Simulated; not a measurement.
**Cu: energies, forces and stress near the listed structure**

A set of self-consistent runs on Cu under further strains and shifts, distortions that keep the symmetry, other functionals, to map its energy surface near the listed cell.

Program: an electronic-structure code. Level of theory: DFT PBE, scalar-relativistic, plane waves, PAW. These are calculated values, not measurements.

## (1) The starting structure

Symmetry: I4/mmm, No. 139, tetragonal system. The conventional cell has a = 2.886 Å, b = 2.886 Å, c = 2.752 Å, α = 90.00°, β = 90.00°, γ = 90.00°. Around Cu (site symmetry 4/mmm) lie 10 Cu at 2.46 to 2.75 Å.

As a file:

```cif
data_structure
_symmetry_space_group_name_H-M 'P 1'
_symmetry_Int_Tables_number 1
_cell_length_a 2.4611
_cell_length_b 2.4611
_cell_length_c 2.4611
_cell_angle_alpha 108.218
_cell_angle_beta 108.218
_cell_angle_gamma 112.008
_cell_volume 11.46
loop_
_atom_site_label
_atom_site_type_symbol
_atom_site_fract_x
_atom_site_fract_y
_atom_site_fract_z
_atom_site_occupancy
Cu1 Cu 0.00000 0.00000 0.00000 1
```

The structure comes from the Materials Project (structure only).

## (2) A change within the space group

Against the listed cell: strain xx, yy, zz, yz, xz, xy = +2.2, +2.2, +3.7, +0.0, +0.0, +0.0 %.

input.yaml reads:

```yaml
crystal:
  lattice:
    - [-1.473899944, 1.473899944, 1.4263909878]
    - [1.473899944, -1.473899944, 1.4263909878]
    - [1.473899944, 1.473899944, -1.4263909878]
  atoms:
    - { symbol: Cu, position: [0.0, 0.0, 0.0] }
basis:
  ecutwfc: 420
kpoints:
  mp_grid: { grid: [20, 20, 20] }
hamiltonian:
  xc: pbe
scf:
  occupations: { method: gaussian, width: 0.1 }
output:
  forces: true
  stress: true
  eigenvalues: true
```

On the command line:

```
dft run input.yaml --threads 1 --pin off --max-ram 1331MiB --backend cpu --events-out ev --progress --plain --runs-dir out
```

The program printed, cut to the lines that bear on the results:

```text
Warning: RAYON_NUM_THREADS=1 ignored (pool sized by the plan → 1); use --threads N
[...]
Pseudopotentials: kind: paw
Pseudopotential: Cu, paw, valence charge 19, recommended cutoff 420 eV (normal), Cu.paw
Functional definition: PBE
[...]
Crystal: 1 atoms, lattice volume = 12.395 Å³
Basis set: ecut = 420 eV, 225 PW (Γ), exchange–correlation on 36×36×36 points (8 copies of the dense FFT grid, shifted against one another)
Bands: 14, of which v1, the nominal top of the filled ones, is band 10 counted from 1 (9 counted from 0)
Symmetry: 16 space group operations
Space group: I4/mmm (ITA 139), of the structure as read, at distance tolerance 2.3e-5 Å
k-points: 641 of 8000
[...]
SCF iter   1: F=—  HF=-6625.131338 eV  |F-HF|=—  |Δ(HF+E_count)|=         —  Δρ=1.09e-3  dr2=5.08e-5  ethr=1.77e-3  ⟨swp⟩=5.4  Hψ=44795  notcnv=0
[...]
SCF iter   6: F=-6625.131458 eV  HF=-6625.131458 eV  |F-HF|=9.09e-13  |Δ(HF+E_count)|=  2.85e-10  Δρ=1.68e-7  dr2=1.13e-12  ethr=1.00e-12  ⟨swp⟩=1.9  Hψ=26015  notcnv=0
[...]
SCF converged after 6 iterations
Free energy (F): -6625.131458 eV
[...]
E sigma→0 (E₀):  -6625.130099 eV
Entropy (-TS):   -0.002719 eV (-2.719 meV/atom)
Fermi energy:    15.757736 eV
[...]
--- Forces (eV/Å), atoms counted from 1 ---
  atom   1  Cu     0.00000000    -0.00000000     0.00000000
[...]
--- Stress (GPa, compression-positive) ---
       -3.760728       0.000000       0.000000
        0.000000      -3.760728       0.000000
        0.000000       0.000000      -4.735086
  P = ⅓ Tr σ = -4.0855 GPa (-40.855 kbar)
--- Band table (eV; the first three rows and the last of 641) ---
  k-point 0: bands = ["-96.7112", "-54.0362", "-54.0305", "-54.0305", "6.7126", "12.7424", "12.8604", "12.8604", "13.7025", "13.8318", "40.0296", "40.0296", "40.8483", "42.6753"]
[...]
```

Run time: 5.2 s. Hardware: 1 thread of an x86-64 CPU, shared host; peak memory 0.49 GiB.

## (3) Functional and cell changed: PBEsol

Against the listed cell: strain xx, yy, zz, yz, xz, xy = -3.5, -3.5, -3.5, +0.0, +0.0, +0.0 %.

input.yaml reads:

```yaml
crystal:
  lattice:
    - [-1.3917472923, 1.3917472923, 1.3273956883]
    - [1.3917472923, -1.3917472923, 1.3273956883]
    - [1.3917472923, 1.3917472923, -1.3273956883]
  atoms:
    - { symbol: Cu, position: [0.0, 0.0, 0.0] }
basis:
  ecutwfc: 420
kpoints:
  mp_grid: { grid: [20, 20, 20] }
hamiltonian:
  xc: pbesol
scf:
  occupations: { method: gaussian, width: 0.1 }
output:
  forces: true
  stress: true
  eigenvalues: true
```

On the command line:

```
dft run input.yaml --threads 1 --pin off --max-ram 1331MiB --backend cpu --events-out ev --progress --plain --runs-dir out
```

The program printed, cut to the lines that bear on the results:

```text
Warning: RAYON_NUM_THREADS=1 ignored (pool sized by the plan → 1); use --threads N
[...]
Pseudopotentials: kind: paw
Pseudopotential: Cu, paw, valence charge 19, recommended cutoff 420 eV (normal), Cu.paw
Functional definition: PBEsol
[...]
Crystal: 1 atoms, lattice volume = 10.284 Å³
Basis set: ecut = 420 eV, 201 PW (Γ), exchange–correlation on 32×32×32 points (8 copies of the dense FFT grid, shifted against one another)
Bands: 14, of which v1, the nominal top of the filled ones, is band 10 counted from 1 (9 counted from 0)
Symmetry: 16 space group operations
Space group: I4/mmm (ITA 139), of the structure as read, at distance tolerance 2.2e-5 Å
k-points: 641 of 8000
[...]
SCF iter   1: F=—  HF=-6588.675935 eV  |F-HF|=—  |Δ(HF+E_count)|=         —  Δρ=2.26e-2  dr2=2.62e-2  ethr=1.77e-3  ⟨swp⟩=5.3  Hψ=45588  notcnv=0
[...]
SCF iter   6: F=-6588.669615 eV  HF=-6588.669615 eV  |F-HF|=1.82e-11  |Δ(HF+E_count)|=   1.79e-9  Δρ=1.19e-6  dr2=6.21e-11  ethr=8.04e-11  ⟨swp⟩=3.9  Hψ=34325  notcnv=0
[...]
SCF converged after 6 iterations
Free energy (F): -6588.669615 eV
[...]
E sigma→0 (E₀):  -6588.668650 eV
Entropy (-TS):   -0.001931 eV (-1.931 meV/atom)
Fermi energy:    19.814555 eV
[...]
--- Forces (eV/Å), atoms counted from 1 ---
  atom   1  Cu     0.00000000    -0.00000000    -0.00000000
[...]
--- Stress (GPa, compression-positive) ---
       20.994240       0.000000       0.000000
        0.000000      20.994240      -0.000000
        0.000000       0.000000      21.166746
  P = ⅓ Tr σ = 21.0517 GPa (210.517 kbar)
--- Band table (eV; the first three rows and the last of 641) ---
  k-point 0: bands = ["-92.8497", "-50.2691", "-50.2644", "-50.2644", "9.2202", "16.0650", "16.2994", "16.2994", "17.3422", "17.5937", "45.6975", "45.6975", "46.9979", "50.2321"]
[...]
```

Run time: 3.9 s. Hardware: 1 thread of an x86-64 CPU, shared host; peak memory 0.48 GiB.

## (4) A distortion that keeps the symmetry

Against the listed cell: strain xx, yy, zz, yz, xz, xy = +1.8, +1.8, +10.8, +0.0, +0.0, +0.0 %.

input.yaml reads:

```yaml
crystal:
  lattice:
    - [-1.468489469, 1.468489469, 1.5244367911]
    - [1.468489469, -1.468489469, 1.5244367911]
    - [1.468489469, 1.468489469, -1.5244367911]
  atoms:
    - { symbol: Cu, position: [0.0, 0.0, 0.0] }
basis:
  ecutwfc: 420
kpoints:
  mp_grid: { grid: [20, 20, 20] }
hamiltonian:
  xc: pbe
scf:
  occupations: { method: gaussian, width: 0.1 }
output:
  forces: true
  stress: true
  eigenvalues: true
```

On the command line:

```
dft run input.yaml --threads 1 --pin off --max-ram 1331MiB --backend cpu --events-out ev --progress --plain --runs-dir out
```

The program printed, cut to the lines that bear on the results:

```text
Warning: RAYON_NUM_THREADS=1 ignored (pool sized by the plan → 1); use --threads N
[...]
Pseudopotentials: kind: paw
Pseudopotential: Cu, paw, valence charge 19, recommended cutoff 420 eV (normal), Cu.paw
Functional definition: PBE
[...]
Crystal: 1 atoms, lattice volume = 13.150 Å³
Basis set: ecut = 420 eV, 249 PW (Γ), exchange–correlation on 36×36×36 points (8 copies of the dense FFT grid, shifted against one another)
Bands: 14, of which v1, the nominal top of the filled ones, is band 10 counted from 1 (9 counted from 0)
Symmetry: 16 space group operations
Space group: I4/mmm (ITA 139), of the structure as read, at distance tolerance 2.4e-5 Å
k-points: 641 of 8000
[...]
SCF iter   1: F=—  HF=-6625.097477 eV  |F-HF|=—  |Δ(HF+E_count)|=         —  Δρ=1.13e-3  dr2=6.75e-5  ethr=1.77e-3  ⟨swp⟩=5.4  Hψ=44707  notcnv=0
[...]
SCF iter   6: F=-6625.097583 eV  HF=-6625.097583 eV  |F-HF|=1.82e-12  |Δ(HF+E_count)|=  3.93e-10  Δρ=1.54e-7  dr2=1.14e-12  ethr=1.25e-12  ⟨swp⟩=2.0  Hψ=26368  notcnv=0
[...]
SCF converged after 6 iterations
Free energy (F): -6625.097583 eV
[...]
E sigma→0 (E₀):  -6625.096144 eV
Entropy (-TS):   -0.002878 eV (-2.878 meV/atom)
Fermi energy:    14.584058 eV
[...]
--- Forces (eV/Å), atoms counted from 1 ---
  atom   1  Cu    -0.00000000    -0.00000000    -0.00000000
[...]
--- Stress (GPa, compression-positive) ---
      -10.314831      -0.000000      -0.000000
       -0.000000     -10.314831      -0.000000
       -0.000000      -0.000000      -9.371009
  P = ⅓ Tr σ = -10.0002 GPa (-100.002 kbar)
--- Band table (eV; the first three rows and the last of 641) ---
  k-point 0: bands = ["-97.7492", "-55.0839", "-55.0839", "-55.0801", "5.9653", "11.7777", "11.7777", "11.8944", "12.6194", "12.7428", "38.1248", "38.7049", "38.7049", "39.8721"]
[...]
```

Wall time 4.6 s (1 thread of an x86-64 CPU, shared host); peak memory 0.51 GiB.

## (5) A change within the space group

What differs from the listed cell: strain xx, yy, zz, yz, xz, xy = -3.9, -3.9, +2.1, +0.0, +0.0, +0.0 %.

Changes to input.yaml since step 4:

```diff
@@ -2,5 +2,5 @@
   lattice:
-    - [-1.468489469, 1.468489469, 1.5244367911]
-    - [1.468489469, -1.468489469, 1.5244367911]
-    - [1.468489469, 1.468489469, -1.5244367911]
+    - [-1.3871159258, 1.3871159258, 1.4055433538]
+    - [1.3871159258, -1.3871159258, 1.4055433538]
+    - [1.3871159258, 1.3871159258, -1.4055433538]
   atoms:
```

On the command line:

```
dft run input.yaml --threads 1 --pin off --max-ram 1331MiB --backend cpu --events-out ev --progress --plain --runs-dir out
```

The program printed, cut to the lines that bear on the results:

```text
Warning: RAYON_NUM_THREADS=1 ignored (pool sized by the plan → 1); use --threads N
[...]
Pseudopotentials: kind: paw
Pseudopotential: Cu, paw, valence charge 19, recommended cutoff 420 eV (normal), Cu.paw
Functional definition: PBE
[...]
Crystal: 1 atoms, lattice volume = 10.818 Å³
Basis set: ecut = 420 eV, 201 PW (Γ), exchange–correlation on 36×36×36 points (8 copies of the dense FFT grid, shifted against one another)
Bands: 14, of which v1, the nominal top of the filled ones, is band 10 counted from 1 (9 counted from 0)
Symmetry: 16 space group operations
Space group: I4/mmm (ITA 139), of the structure as read, at distance tolerance 2.2e-5 Å
k-points: 641 of 8000
[...]
SCF iter   1: F=—  HF=-6625.073432 eV  |F-HF|=—  |Δ(HF+E_count)|=         —  Δρ=1.26e-3  dr2=4.52e-5  ethr=1.77e-3  ⟨swp⟩=5.4  Hψ=45468  notcnv=0
[...]
SCF iter   6: F=-6625.073606 eV  HF=-6625.073606 eV  |F-HF|=1.82e-12  |Δ(HF+E_count)|=  1.64e-11  Δρ=1.34e-7  dr2=6.03e-13  ethr=5.26e-12  ⟨swp⟩=2.6  Hψ=29705  notcnv=0
[...]
SCF converged after 6 iterations
Free energy (F): -6625.073606 eV
[...]
E sigma→0 (E₀):  -6625.072373 eV
Entropy (-TS):   -0.002466 eV (-2.466 meV/atom)
Fermi energy:    18.776787 eV
[...]
--- Forces (eV/Å), atoms counted from 1 ---
  atom   1  Cu    -0.00000000     0.00000000    -0.00000000
[...]
--- Stress (GPa, compression-positive) ---
       18.513556       0.000000       0.000000
        0.000000      18.513556      -0.000000
        0.000000       0.000000      18.938323
  P = ⅓ Tr σ = 18.6551 GPa (186.551 kbar)
--- Band table (eV; the first three rows and the last of 641) ---
  k-point 0: bands = ["-94.0674", "-51.3519", "-51.3519", "-51.3498", "8.6471", "15.3488", "15.3488", "15.4054", "16.5004", "16.5617", "44.4821", "44.7778", "44.7778", "48.7130"]
[...]
```

Wall time 3.8 s (1 thread of an x86-64 CPU, shared host); peak memory 0.49 GiB.

[end of part 1 of 2]
